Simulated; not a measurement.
# AlGeH₅ (singlet): one geometry, many settings at distance Ge1–Al2 = 4.053 Å

Aim: run AlGeH₅ (singlet) at one geometry under a spread of methods and options, and see what each costs and gives.

Program: an electronic-structure code, Gaussian basis. Level of theory: the settings change from run to run. These are calculated values, not measurements.

19 further runs of the same task are left out: 2 for a mislabelled method, 11 that didn't finish, 6 set aside as unsound or not needed.

### 1 The system

The geometry derives from a PBE0/def2-TZVP stationary point (not a proven minimum). One bond is set to the value named and the two fragments are kept rigid. No spin-orbit coupling is included. The filled d shell of Ge may be among the frozen orbitals whatever the setting's name suggests; the logs give the count.

7 atoms, charge 0, spin multiplicity 1.

Atoms are counted from 1 here; the program's logs count them from 0.

Bond lengths: Ge1–H3 1.541 Å, Ge1–H4 1.543 Å, Ge1–H5 1.543 Å, Al2–H6 1.588 Å, Al2–H7 1.588 Å. Angles: H3–Ge1–H4 106.9°, H3–Ge1–H5 106.9°, H4–Ge1–H5 106.0°, H6–Al2–H7 119.3°.

### 2 CCSD on RHF/cc-pVDZ

Contents of in.yaml:

```yaml
crystal:
  periodic: [false, false, false]
  atoms:
    - {symbol: Ge, position_ang: [0.000000, 0.000877, 1.121553]}
    - {symbol: Al, position_ang: [0.000000, 0.001083, -2.931447]}
    - {symbol: H, position_ang: [0.000000, 1.409003, 1.746487]}
    - {symbol: H, position_ang: [1.232737, -0.738773, 1.682624]}
    - {symbol: H, position_ang: [-1.232737, -0.738773, 1.682624]}
    - {symbol: H, position_ang: [0.000000, 1.358233, -3.755476]}
    - {symbol: H, position_ang: [0.000000, -1.381856, -3.712205]}
basis:
  gaussian: {orbitals: cc-pVDZ}
magnetization: {spin_polarized: false}
correlation: {method: ccsd, electrons: valence}
output: {forces: true}
```

Launch:

```
$ dft run in.yaml --threads 1 --pin off --events-out ev --progress --plain --max-ram 2393MiB
```

What it wrote, shortened:

```text
Functional definition: HF
  name "HF"
  cite "Fock, Z. Phys. 61, 126 (1930) doi:10.1007/BF01340294"
  parent pbe
[...]
721 factors; integrals over basis functions are off by at most 1.1e-3 eV
[...]
mean field -63131.41374253 eV, -2320.0366630286 hartree, gradient 1.4e-6 eV, S^2 0.000000; 4 other end points of the search recorded, 0 dependent functions left out; unrestricted orbitals would lower it
determinant -63131.41374253 eV, -2320.0366630286 hartree, with singles and doubles -63138.14600406 eV, -2320.2840690768 hartree
determinant -63123.09822130 eV, -2319.7310732599 hartree, with no singles and doubles
14 core orbitals not correlated: weight in the atoms' cores, before any rotation towards them, 1.000 or more for the frozen orbitals, at most 0.000 for the correlated occupied ones
reference -63131.41374253 eV, -2320.0366630286 hartree; 11, 11 occupied and 45, 45 virtual orbitals, 721 factors
second order -5.32475904 eV of doubles, -0.00000000 eV of singles
cycle   1  -6.73231589 eV  change   -5.4e-5 eV  update   7.5e-4
[...]
cycle   7  -6.73224636 eV  change   -5.1e-6 eV  update   1.9e-6
[...]
Total energy: -63138.14598888 eV, -2320.2840685189 hartree
Atom 0 at     0.000000     0.000877     1.121553 Å, force    -0.000000    -0.094974    -0.643377 eV/Å
Atom 1 at     0.000000     0.001083    -2.931447 Å, force    -0.000000    -0.005472     1.056573 eV/Å
Atom 2 at     0.000000     1.409003     1.746487 Å, force    -0.000000     0.128584    -0.190038 eV/Å
Atom 3 at     1.232737    -0.738773     1.682624 Å, force     0.090600    -0.019024    -0.200845 eV/Å
Atom 4 at    -1.232737    -0.738773     1.682624 Å, force    -0.090600    -0.019024    -0.200845 eV/Å
Atom 5 at     0.000000     1.358233    -3.755476 Å, force     0.000000     0.081832     0.090099 eV/Å
Atom 6 at     0.000000    -1.381856    -3.712205 Å, force    -0.000000    -0.071923     0.088433 eV/Å
Dipole moment:     0.000000     0.007727    -0.275067 e Å
```

It took 2.7 s on 1 thread of AMD EPYC 9R45, shared host.

From the report: correlation -6.7322 eV; T1 0.014; largest double amplitude 0.30.

### 3 CCSDT(Q) on RHF/STO-3G

Edit in.yaml of step 2 so:

```diff
@@ -11,5 +11,6 @@
 basis:
-  gaussian: {orbitals: cc-pVDZ}
+  gaussian: {orbitals: STO-3G}
 magnetization: {spin_polarized: false}
-correlation: {method: ccsd, electrons: valence}
+correlation: {method: ccsdt_q, electrons: valence}
+scf: {lower_state_search: off}
 output: {forces: true}
```

Same command.

What it wrote, shortened:

```text
Functional definition: HF
  name "HF"
  cite "Fock, Z. Phys. 61, 126 (1930) doi:10.1007/BF01340294"
  parent pbe
[...]
433 factors; integrals over basis functions are off by at most 3.7e-8 eV
[...]
mean field -62407.60673845 eV, -2293.4372462427 hartree, gradient 9.0e-6 eV, S^2 0.000000; 0 other end points of the search recorded, 0 dependent functions left out; unrestricted orbitals would lower it
14 core orbitals not correlated: weight in the atoms' cores, before any rotation towards them, 0.999 or more for the frozen orbitals, at most 0.000 for the correlated occupied ones
reference -62407.60673845 eV, -2293.4372462427 hartree; 11, 11 occupied and 7, 7 virtual orbitals, 433 factors
second order -2.77938300 eV of doubles, -0.00000000 eV of singles
cycle   1  -3.15122888 eV  change   -9.6e-1 eV  update   1.5e-1
[...]
cycle  29  -4.71352995 eV  change   -9.6e-8 eV  update   1.1e-6
perturbative correction -0.00809716 eV, -0.0002975652 hartree
WARN: these amplitudes may be one of several solutions (largest doubles amplitude 0.67, level shift 3.62 eV)
[...]
Total energy: -62412.32836555 eV, -2293.6107628385 hartree
Atom 0 at     0.000000     0.000877     1.121553 Å, force    -0.000000    -0.147386     1.212065 eV/Å
Atom 1 at     0.000000     0.001083    -2.931447 Å, force    -0.000000    -0.018363     0.136639 eV/Å
Atom 2 at     0.000000     1.409003     1.746487 Å, force     0.000000    -1.290915    -0.731320 eV/Å
Atom 3 at     1.232737    -0.738773     1.682624 Å, force    -1.134758     0.718776    -0.689988 eV/Å
Atom 4 at    -1.232737    -0.738773     1.682624 Å, force     1.134758     0.718776    -0.689988 eV/Å
Atom 5 at     0.000000     1.358233    -3.755476 Å, force    -0.000000    -1.137705     0.399487 eV/Å
Atom 6 at     0.000000    -1.381856    -3.712205 Å, force     0.000000     1.156817     0.363105 eV/Å
Dipole moment:     0.000000     0.012922     0.023299 e Å
Checks for a lower state left out: starts, cluster_reference, orbital_swaps, neighbouring_geometries, increment
```

Run time: 15 s. Hardware: 1 thread of AMD EPYC 9R45, shared host.

From the report: correlation -4.7216 eV; T1 0.051; largest double amplitude 0.67. The report flags that the cluster equations may have other roots.

### 4 MP2 on RHF/6-31G*

Edit in.yaml of step 3 so:

```diff
@@ -11,6 +11,6 @@
 basis:
-  gaussian: {orbitals: STO-3G}
+  gaussian: {orbitals: "6-31G*"}
 magnetization: {spin_polarized: false}
-correlation: {method: ccsdt_q, electrons: valence}
-scf: {lower_state_search: off}
+hamiltonian: {pseudopotentials: {relativity: scalar}}
+correlation: {method: mp2, electrons: outside_noble_gas}
 output: {forces: true}
```

The command is unchanged.

What it wrote, shortened:

```text
Functional definition: HF
  name "HF"
  cite "Fock, Z. Phys. 61, 126 (1930) doi:10.1007/BF01340294"
  parent pbe
[...]
634 factors; integrals over basis functions are off by at most 6.0e-4 eV
[...]
mean field -63608.06901139 eV, -2337.5534210708 hartree, gradient 8.4e-7 eV, S^2 0.000000; 0 other end points of the search recorded, 0 dependent functions left out; unrestricted orbitals would lower it
[...]
19 core orbitals not correlated: weight in the atoms' cores, before any rotation towards them, 1.000 or more for the frozen orbitals, at most 0.000 for the correlated occupied ones
reference -63608.06901139 eV, -2337.5534210708 hartree; 6, 6 occupied and 39, 39 virtual orbitals, 634 factors
second order -3.78887268 eV of doubles, -0.00000000 eV of singles
[...]
Total energy: -63611.85788407 eV, -2337.6926595736 hartree
Relativity: scalar
Atom 0 at     0.000000     0.000877     1.121553 Å, force     0.000000    -0.090163    -1.076052 eV/Å
Atom 1 at     0.000000     0.001083    -2.931447 Å, force     0.000000    -0.007198     1.213173 eV/Å
Atom 2 at     0.000000     1.409003     1.746487 Å, force    -0.000000     0.216466    -0.121202 eV/Å
Atom 3 at     1.232737    -0.738773     1.682624 Å, force     0.167723    -0.065647    -0.133798 eV/Å
Atom 4 at    -1.232737    -0.738773     1.682624 Å, force    -0.167723    -0.065647    -0.133798 eV/Å
Atom 5 at     0.000000     1.358233    -3.755476 Å, force     0.000000     0.094193     0.127110 eV/Å
Atom 6 at     0.000000    -1.381856    -3.712205 Å, force    -0.000000    -0.082005     0.124568 eV/Å
Dipole moment:    -0.000000     0.005251    -0.397707 e Å
```

It took 0.78 s on 1 thread of AMD EPYC 9R45, shared host.

### 5 CISD/cc-pVDZ

Edit in.yaml of step 4 so:

```diff
@@ -11,6 +11,3 @@
 basis:
-  gaussian: {orbitals: "6-31G*"}
-magnetization: {spin_polarized: false}
-hamiltonian: {pseudopotentials: {relativity: scalar}}
-correlation: {method: mp2, electrons: outside_noble_gas}
-output: {forces: true}
+  gaussian: {orbitals: cc-pVDZ}
+correlation: {active_space: {ras: {orbitals: [11, 0, 45], electrons: 22, max_holes: 2, max_particles: 2}, fixed_orbitals: true}}
```

The command is unchanged.

What it wrote:

```text
Functional definition: HF
  name "HF"
  cite "Fock, Z. Phys. 61, 126 (1930) doi:10.1007/BF01340294"
  parent pbe
  exchange = exact_x
  correlation = 0
721 factors; integrals over basis functions are off by at most 1.1e-3 eV
mean field evaluation 1: about -63129.9221 eV, gradient 1.3e1 eV
mean field evaluation 2: about -63129.9239 eV, gradient 1.3e1 eV
mean field evaluation 4: about -63131.3856 eV, gradient 1.7e0 eV
mean field evaluation 8: about -63131.4137 eV, gradient 7.2e-5 eV
mean field evaluation 16: about -63123.0910 eV, gradient 7.5e-1 eV
mean field evaluation 32: about -63123.0982 eV, gradient 2.5e-6 eV
mean field -63131.41374253 eV, -2320.0366630286 hartree, gradient 1.4e-6 eV, S^2 0.000000; 4 other end points of the search recorded, 0 dependent functions left out
reference -63131.41374253 eV, -2320.0366630286 hartree; 25, 25 occupied and 45, 45 virtual orbitals, 721 factors
state -63137.35534542 eV, -2320.2550129076 hartree
Total energy: -63137.35534542 eV, -2320.2550129076 hartree
```

Wall time 4.9 s (1 thread of AMD EPYC 9R45, shared host).

From the report: 180,976 determinants.

### 6 CCSDT on UHF/6-31G

Edit in.yaml of step 5 so:

```diff
@@ -11,3 +11,5 @@
 basis:
-  gaussian: {orbitals: cc-pVDZ}
-correlation: {active_space: {ras: {orbitals: [11, 0, 45], electrons: 22, max_holes: 2, max_particles: 2}, fixed_orbitals: true}}
+  gaussian: {orbitals: 6-31G}
+magnetization: {spin_polarized: true, initial_magnetization: 0}
+correlation: {method: ccsdt, electrons: outside_noble_gas}
+output: {forces: true}
```

Same command.

What it wrote, shortened:

```text
Functional definition: HF
  name "HF"
  cite "Fock, Z. Phys. 61, 126 (1930) doi:10.1007/BF01340294"
  parent pbe
[...]
975 factors; integrals over basis functions are off by at most 1.5e-7 eV
[...]
mean field -63122.36124102 eV, -2319.7039897343 hartree, gradient 4.2e-6 eV, S^2 0.801177; 8 other end points of the search recorded, 0 dependent functions left out
determinant -63122.36124102 eV, -2319.7039897343 hartree, with singles and doubles -63125.66793491 eV, -2319.8255084933 hartree
determinant -63120.42953965 eV, -2319.6330010183 hartree, with singles and doubles -63123.77269964 eV, -2319.7558598821 hartree
determinant -63119.54965499 eV, -2319.6006658534 hartree, with singles and doubles -63124.63667560 eV, -2319.7876104127 hartree
determinant -63121.65987963 eV, -2319.6782151787 hartree, with singles and doubles -63125.73045899 eV, -2319.8278062111 hartree
[...]
second order -2.23591381 eV of doubles, -0.00000000 eV of singles
cycle   1  -2.83985334 eV  change   -6.0e-1 eV  update   7.6e-2
[...]
cycle  22  -3.52892370 eV  change   -4.6e-7 eV  update   1.4e-7
WARN: these amplitudes may be one of several solutions (largest doubles amplitude 0.50, level shift 0.00 eV)
[...]
Total energy: -63125.89016472 eV, -2319.8336752882 hartree
Atom 0 at     0.000000     0.000877     1.121553 Å, force    -0.000000    -0.073811    -0.724358 eV/Å
Atom 1 at     0.000000     0.001083    -2.931447 Å, force     0.000000     0.003537     1.367971 eV/Å
Atom 2 at     0.000000     1.409003     1.746487 Å, force    -0.000000     0.503984    -0.050129 eV/Å
Atom 3 at     1.232737    -0.738773     1.682624 Å, force     0.419782    -0.216761    -0.080764 eV/Å
Atom 4 at    -1.232737    -0.738773     1.682624 Å, force    -0.419782    -0.216761    -0.080764 eV/Å
Atom 5 at     0.000000     1.358233    -3.755476 Å, force    -0.000000     0.535703    -0.223109 eV/Å
Atom 6 at     0.000000    -1.381856    -3.712205 Å, force    -0.000000    -0.535891    -0.208847 eV/Å
Dipole moment:    -0.000000     0.006963    -0.201203 e Å
```

Run time: 43 s. Hardware: 1 thread of AMD EPYC 9R45, shared host; peak memory 1 GiB.

From the report: ⟨S²⟩ of the determinant 0.801 (pure singlet: 0.00); correlation -3.5289 eV; T1 0.090; largest double amplitude 0.50. The determinant is far from a pure spin state, so its energy mixes those of several spin states (harmless only where they are near-degenerate, as at dissociation). The report flags that the cluster equations may have other roots.

### 7 All runs side by side

 † marks a result that the program doubts.

```tsv
level	correlated	functions	energy (eV)	time
CCSD on RHF/cc-pVDZ	valence	70	-63138.1460	2.7 s
CCSDT(Q) on RHF/STO-3G †	valence	32	-62412.3284	15 s
MP2 on RHF/6-31G* (relativity set)	outside noble gas	64	-63611.8579	0.78 s
CISD/cc-pVDZ	valence	70	-63137.3553	4.9 s
CCSDT on UHF/6-31G †	outside noble gas	52	-63125.8902	43 s
```

### 8 What came out

| quantity | value |
| --- | --- |
| runs | 5 |
| quickest | MP2 on RHF/6-31G* (relativity set), 0.78 s |
| slowest | CCSDT on UHF/6-31G †, 43 s |

**Reading.** Total energies in different bases, with other cores or another treatment of relativity can't be set against each other. CCSDT on UHF/6-31G † took 55 times as long as MP2 on RHF/6-31G* (relativity set); the jobs differ in more than the method.
